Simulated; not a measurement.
# Si: a line through a two-coordinate scan, part 2 of 2

Aim: follow the energy of Si (I4/mmm, No. 139; 8 atoms in the cell) along one coordinate, amplitude of mode 7 (146 cm⁻¹), with the other held at amplitude of mode 4 (126 cm⁻¹) = −0.085 Å.

DFT PBE, scalar-relativistic, plane waves, PAW. The steps go on from the part before.

### 7 Changed: xc_grid 3

input.yaml reads:

```yaml
crystal:
  lattice:
    - [0.0, 0.0, 3.8608359371]
    - [3.3455832253, -3.3455832253, -1.9304179686]
    - [6.6911664507, 6.6911664507, 0.0]
  atoms:
    - { symbol: Si, position: [-0.0290510844, 0.0, 0.1786105076] }
    - { symbol: Si, position: [0.4749695323, 0.0, 0.6786105076] }
    - { symbol: Si, position: [0.4749695323, 0.0, 0.3213894924] }
    - { symbol: Si, position: [-0.0290510844, 0.0, 0.8213894924] }
    - { symbol: Si, position: [0.8263625086, 0.6427789847, 0.0] }
    - { symbol: Si, position: [0.3704980282, 0.6427789847, 0.5] }
    - { symbol: Si, position: [0.1835835239, 0.3572210153, 0.0] }
    - { symbol: Si, position: [0.7277190435, 0.3572210153, 0.5] }
basis:
  ecutwfc: 420
  xc_grid: 3
kpoints:
  mp_grid: { grid: [10, 10, 4] }
hamiltonian:
  xc: pbe
  pseudopotentials: { kind: paw, paw: { folder: soft_1 } }
scf:
  occupations: { method: gaussian, width: 0.05 }
output:
  forces: true
  eigenvalues: true
  stress: true
```

Command:

```console
$ dft run input.yaml --threads 2 --pin off --max-ram 4096MiB --backend cpu --events-out ev --progress --plain --runs-dir out
```

What it wrote, shortened:

```text
Warning: RAYON_NUM_THREADS=2 ignored (pool sized by the plan → 2); use --threads N
[...]
Pseudopotentials: kind: paw
Pseudopotential: Si, paw, valence charge 4, recommended cutoff 420 eV (normal), <dir>
Functional definition: PBE
[...]
Crystal: 8 atoms, lattice volume = 172.856 Å³
Basis set: ecut = 420 eV, 3399 PW (Γ), exchange–correlation on 81×108×192 points (27 copies of the dense FFT grid, shifted against one another)
Bands: 24, of which v1, the nominal top of the filled ones, is band 16 counted from 1 (15 counted from 0)
Symmetry: 4 space group operations
Space group: Amm2 (ITA 38), of the structure as read, at distance tolerance 5.6e-5 Å
k-points: 93 of 400 (time reversal used)
[...]
SCF iter   1: F=—  HF=-5086.364276 eV  |F-HF|=—  |Δ(HF+E_count)|=         —  Δρ=4.37e-2  dr2=3.31e0  ethr=3.10e-3  ⟨swp⟩=8.6  Hψ=14890  notcnv=0  defer=2
[...]
SCF iter   8: F=-5085.562604 eV  HF=-5085.562604 eV  |F-HF|=2.80e-8  |Δ(HF+E_count)|=   1.43e-6  Δρ=3.35e-6  dr2=4.02e-8  ethr=3.13e-10  ⟨swp⟩=12.3  Hψ=12665  notcnv=0
[...]
SCF converged after 8 iterations
Free energy (F): -5085.562604 eV
[...]
E sigma→0 (E₀):  -5085.562603 eV
Entropy (-TS):   -0.000001 eV (-0.000 meV/atom)
Fermi energy:    5.810984 eV
[...]
--- Forces (eV/Å), atoms counted from 1 ---
  atom   1  Si    -0.03747612    -0.03747612     0.25444549
  atom   2  Si    -0.10617349    -0.10617349     0.24397766
  atom   3  Si     0.10617349     0.10617349     0.24397766
  atom   4  Si     0.03747612     0.03747612     0.25444549
  atom   5  Si     0.02532365    -0.02532365    -0.09916455
  atom   6  Si     0.11297020    -0.11297020    -0.39925894
  atom   7  Si    -0.02532365     0.02532365    -0.09916455
  atom   8  Si    -0.11297020     0.11297020    -0.39925894
[...]
--- Stress (GPa, compression-positive) ---
       -0.488956       0.017408       0.000000
        0.017408      -0.488956      -0.000000
        0.000000      -0.000000      -0.215818
  P = ⅓ Tr σ = -0.3979 GPa (-3.979 kbar)
--- Band table (eV; the first three rows and the last of 93) ---
[... band rows left out ...]
[...]
```

It took 31 s on 2 threads of Arm Neoverse N1, shared host; peak memory 0.58 GiB.

```
    run     ending  energy change  pressure (GPa)  gap (eV)  force (eV/Å)  cycles  time
 step 6  converged              0            -0.4      0.25          0.43       8  31 s
variant  converged   0.0 meV/atom            -0.4      0.25          0.43       8  31 s
```

Changing the numerical grids hardly moves the energy: 0.0 meV/atom.

### 8 The run at (−0.085 Å, −0.052 Å)

input.yaml reads:

```yaml
crystal:
  lattice:
    - [0.0, 0.0, 3.8608359371]
    - [3.3455832253, -3.3455832253, -1.9304179686]
    - [6.6911664507, 6.6911664507, 0.0]
  atoms:
    - { symbol: Si, position: [-0.0155306964, 0.0, 0.1786105076] }
    - { symbol: Si, position: [0.4884899203, 0.0, 0.6786105076] }
    - { symbol: Si, position: [0.4884899203, 0.0, 0.3213894924] }
    - { symbol: Si, position: [-0.0155306964, 0.0, 0.8213894924] }
    - { symbol: Si, position: [0.8128421206, 0.6427789847, 0.0] }
    - { symbol: Si, position: [0.3569776402, 0.6427789847, 0.5] }
    - { symbol: Si, position: [0.1700631359, 0.3572210153, 0.0] }
    - { symbol: Si, position: [0.7141986555, 0.3572210153, 0.5] }
basis:
  ecutwfc: 420
kpoints:
  mp_grid: { grid: [10, 10, 4] }
hamiltonian:
  xc: pbe
  pseudopotentials: { kind: paw, paw: { folder: soft_1 } }
scf:
  occupations: { method: gaussian, width: 0.05 }
output:
  forces: true
  stress: true
  eigenvalues: true
```

Command:

```console
$ dft run input.yaml --threads 2 --pin off --max-ram 4096MiB --backend cpu --events-out ev --progress --plain --runs-dir out
```

What it wrote, shortened:

```text
Warning: RAYON_NUM_THREADS=2 ignored (pool sized by the plan → 2); use --threads N
[...]
[... 3 set-up lines as earlier in the session ...]
[...]
Crystal: 8 atoms, lattice volume = 172.856 Å³
Basis set: ecut = 420 eV, 3399 PW (Γ), exchange–correlation on 54×72×128 points (8 copies of the dense FFT grid, shifted against one another)
Bands: 24, of which v1, the nominal top of the filled ones, is band 16 counted from 1 (15 counted from 0)
[... 2 set-up lines as earlier in the session ...]
k-points: 93 of 400 (time reversal used)
[...]
SCF iter   1: F=—  HF=-5086.449279 eV  |F-HF|=—  |Δ(HF+E_count)|=         —  Δρ=4.39e-2  dr2=3.35e0  ethr=3.10e-3  ⟨swp⟩=8.6  Hψ=14935  notcnv=0  defer=3
[...]
SCF iter   8: F=-5085.639216 eV  HF=-5085.639216 eV  |F-HF|=3.78e-8  |Δ(HF+E_count)|=   9.10e-7  Δρ=3.30e-6  dr2=4.01e-8  ethr=3.13e-10  ⟨swp⟩=12.2  Hψ=12437  notcnv=0
[...]
SCF converged after 8 iterations
Free energy (F): -5085.639216 eV
[...]
E sigma→0 (E₀):  -5085.639216 eV
Entropy (-TS):   -0.000000 eV (-0.000 meV/atom)
Fermi energy:    5.810979 eV
[...]
--- Forces (eV/Å), atoms counted from 1 ---
  atom   1  Si    -0.00821106    -0.00821106     0.13032945
  atom   2  Si    -0.04501601    -0.04501601     0.10916452
  atom   3  Si     0.04501601     0.04501601     0.10916452
  atom   4  Si     0.00821106     0.00821106     0.13032945
  atom   5  Si     0.00124232    -0.00124232     0.02330476
  atom   6  Si     0.04706875    -0.04706875    -0.26279946
  atom   7  Si    -0.00124232     0.00124232     0.02330476
  atom   8  Si    -0.04706875     0.04706875    -0.26279946
[...]
--- Stress (GPa, compression-positive) ---
       -0.166839       0.017042       0.000000
        0.017042      -0.166839      -0.000000
        0.000000      -0.000000      -0.073904
  P = ⅓ Tr σ = -0.1359 GPa (-1.359 kbar)
--- Band table (eV; the first three rows and the last of 93) ---
[... band rows left out ...]
[...]
```

It took 31 s on 2 threads of Arm Neoverse N1, shared host; peak memory 0.55 GiB.

On the map this point reads 0.049 eV.

### 9 Grid point (−0.085 Å, 0.000 Å)

input.yaml reads:

```yaml
crystal:
  lattice:
    - [0.0, 0.0, 3.8608359371]
    - [3.3455832253, -3.3455832253, -1.9304179686]
    - [6.6911664507, 6.6911664507, 0.0]
  atoms:
    - { symbol: Si, position: [-0.0020103084, 0.0, 0.1786105076] }
    - { symbol: Si, position: [0.5020103084, 0.0, 0.6786105076] }
    - { symbol: Si, position: [0.5020103084, 0.0, 0.3213894924] }
    - { symbol: Si, position: [-0.0020103084, 0.0, 0.8213894924] }
    - { symbol: Si, position: [0.7993217326, 0.6427789847, 0.0] }
    - { symbol: Si, position: [0.3434572521, 0.6427789847, 0.5] }
    - { symbol: Si, position: [0.1565427479, 0.3572210153, 0.0] }
    - { symbol: Si, position: [0.7006782674, 0.3572210153, 0.5] }
basis:
  ecutwfc: 420
kpoints:
  mp_grid: { grid: [10, 10, 4] }
hamiltonian:
  xc: pbe
  pseudopotentials: { kind: paw, paw: { folder: soft_1 } }
scf:
  occupations: { method: gaussian, width: 0.05 }
output:
  forces: true
  stress: true
  eigenvalues: true
```

Command:

```console
$ dft run input.yaml --threads 2 --pin off --max-ram 4096MiB --backend cpu --events-out ev --progress --plain --runs-dir out
```

What it wrote, shortened:

```text
[...]
SCF converged after 7 iterations
Free energy (F): -5085.664006 eV
[...]
E sigma→0 (E₀):  -5085.664006 eV
Fermi energy:    5.810834 eV
[...]
--- Forces (eV/Å), atoms counted from 1 ---
  atom   1  Si    -0.01071137    -0.01071137     0.01237728
  atom   2  Si    -0.01071137    -0.01071137    -0.01237728
  atom   3  Si     0.01071137     0.01071137    -0.01237728
  atom   4  Si     0.01071137     0.01071137     0.01237728
  atom   5  Si     0.00833960    -0.00833960     0.14033342
  atom   6  Si     0.00833960    -0.00833960    -0.14033342
  atom   7  Si    -0.00833960     0.00833960     0.14033342
  atom   8  Si    -0.00833960     0.00833960    -0.14033342
[...]
--- Stress (GPa, compression-positive) ---
       -0.051007       0.016918       0.000000
        0.016918      -0.051007      -0.000000
        0.000000      -0.000000      -0.031456
  P = ⅓ Tr σ = -0.0445 GPa (-0.445 kbar)
--- Band table (eV; the first three rows and the last of 93) ---
  k-point 0: bands = ["-6.2837", "-5.2911", "-4.3767", "-2.1382", "0.1188", "0.1200", "0.3652", "0.7239", "1.9541", "2.8655", "3.6979", "3.8050", "4.0735", "4.1955", "4.2026", "5.1088", "7.0192", "7.2058", "7.2068", "7.3673", "7.5960", "7.6163", "7.9711"]
[...]
```

Run time: 21 s. Hardware: 2 threads of Arm Neoverse N1, shared host; peak memory 0.56 GiB.

Energy on the map's scale: 0.024 eV.

### 10 The line in numbers

What follows sums up all 2 parts.

```
amplitude of mode 7 (146 cm⁻¹), largest displacement (Å)  step  energy (eV)  slope (eV per Å)  pressure (GPa)  band gap on the k-mesh (eV)  largest force on an atom (eV/Å)
                                                  −0.261     3         0.72              −5.6           −1.96                         0.00                             1.05
                                                  −0.209     4         0.45              −4.4           −1.33                         0.00                             0.83
                                                  −0.157     5         0.26              −3.1           −0.81                         0.14                             0.62
                                                  −0.104     6         0.13              −2.0           −0.40                         0.24                             0.43
                                                  −0.052     8        0.049              −1.0           −0.14                         0.31                             0.27
                                                   0.000     9        0.024               0.0           −0.04                         0.33                             0.14
                                                   0.052     –        0.049               1.0           −0.14                         0.31                             0.27
                                                   0.104     –         0.13               2.0           −0.40                         0.24                             0.43
                                                   0.157     –         0.26               3.1           −0.81                         0.14                             0.62
                                                   0.209     –         0.45               4.4           −1.33                         0.00                             0.83
                                                   0.261     –         0.72               5.6           −1.96                         0.00                             1.05
```

Energies count from the relaxed high-symmetry cell. Rows without a step come from runs not printed here or follow by symmetry. Slopes come from the forces (and the stress, where the cell changes), not from differences of energies.

```
                                        run       outcome
step 7, run with xc_grid 3 (against step 6)  0.0 meV/atom
```

**Reading.** The lowest point computed on the line is at 0.000 Å, 0.024 eV from the zero. Energies and slopes round the minimum, fitted together, put the minimum at 0.0000 Å, with a curvature of about 18 eV per Å². The highest point computed, at −0.261 Å, lies 0.69 eV above the lowest. The gap on the mesh reads zero on part of the line; semilocal functionals close small gaps early. This is one cut through a surface in two coordinates; the map's lowest point lies off it. With the other coordinates free, the energies away from the reference would be the same or lower. The gap on the mesh closes on part of the grid.
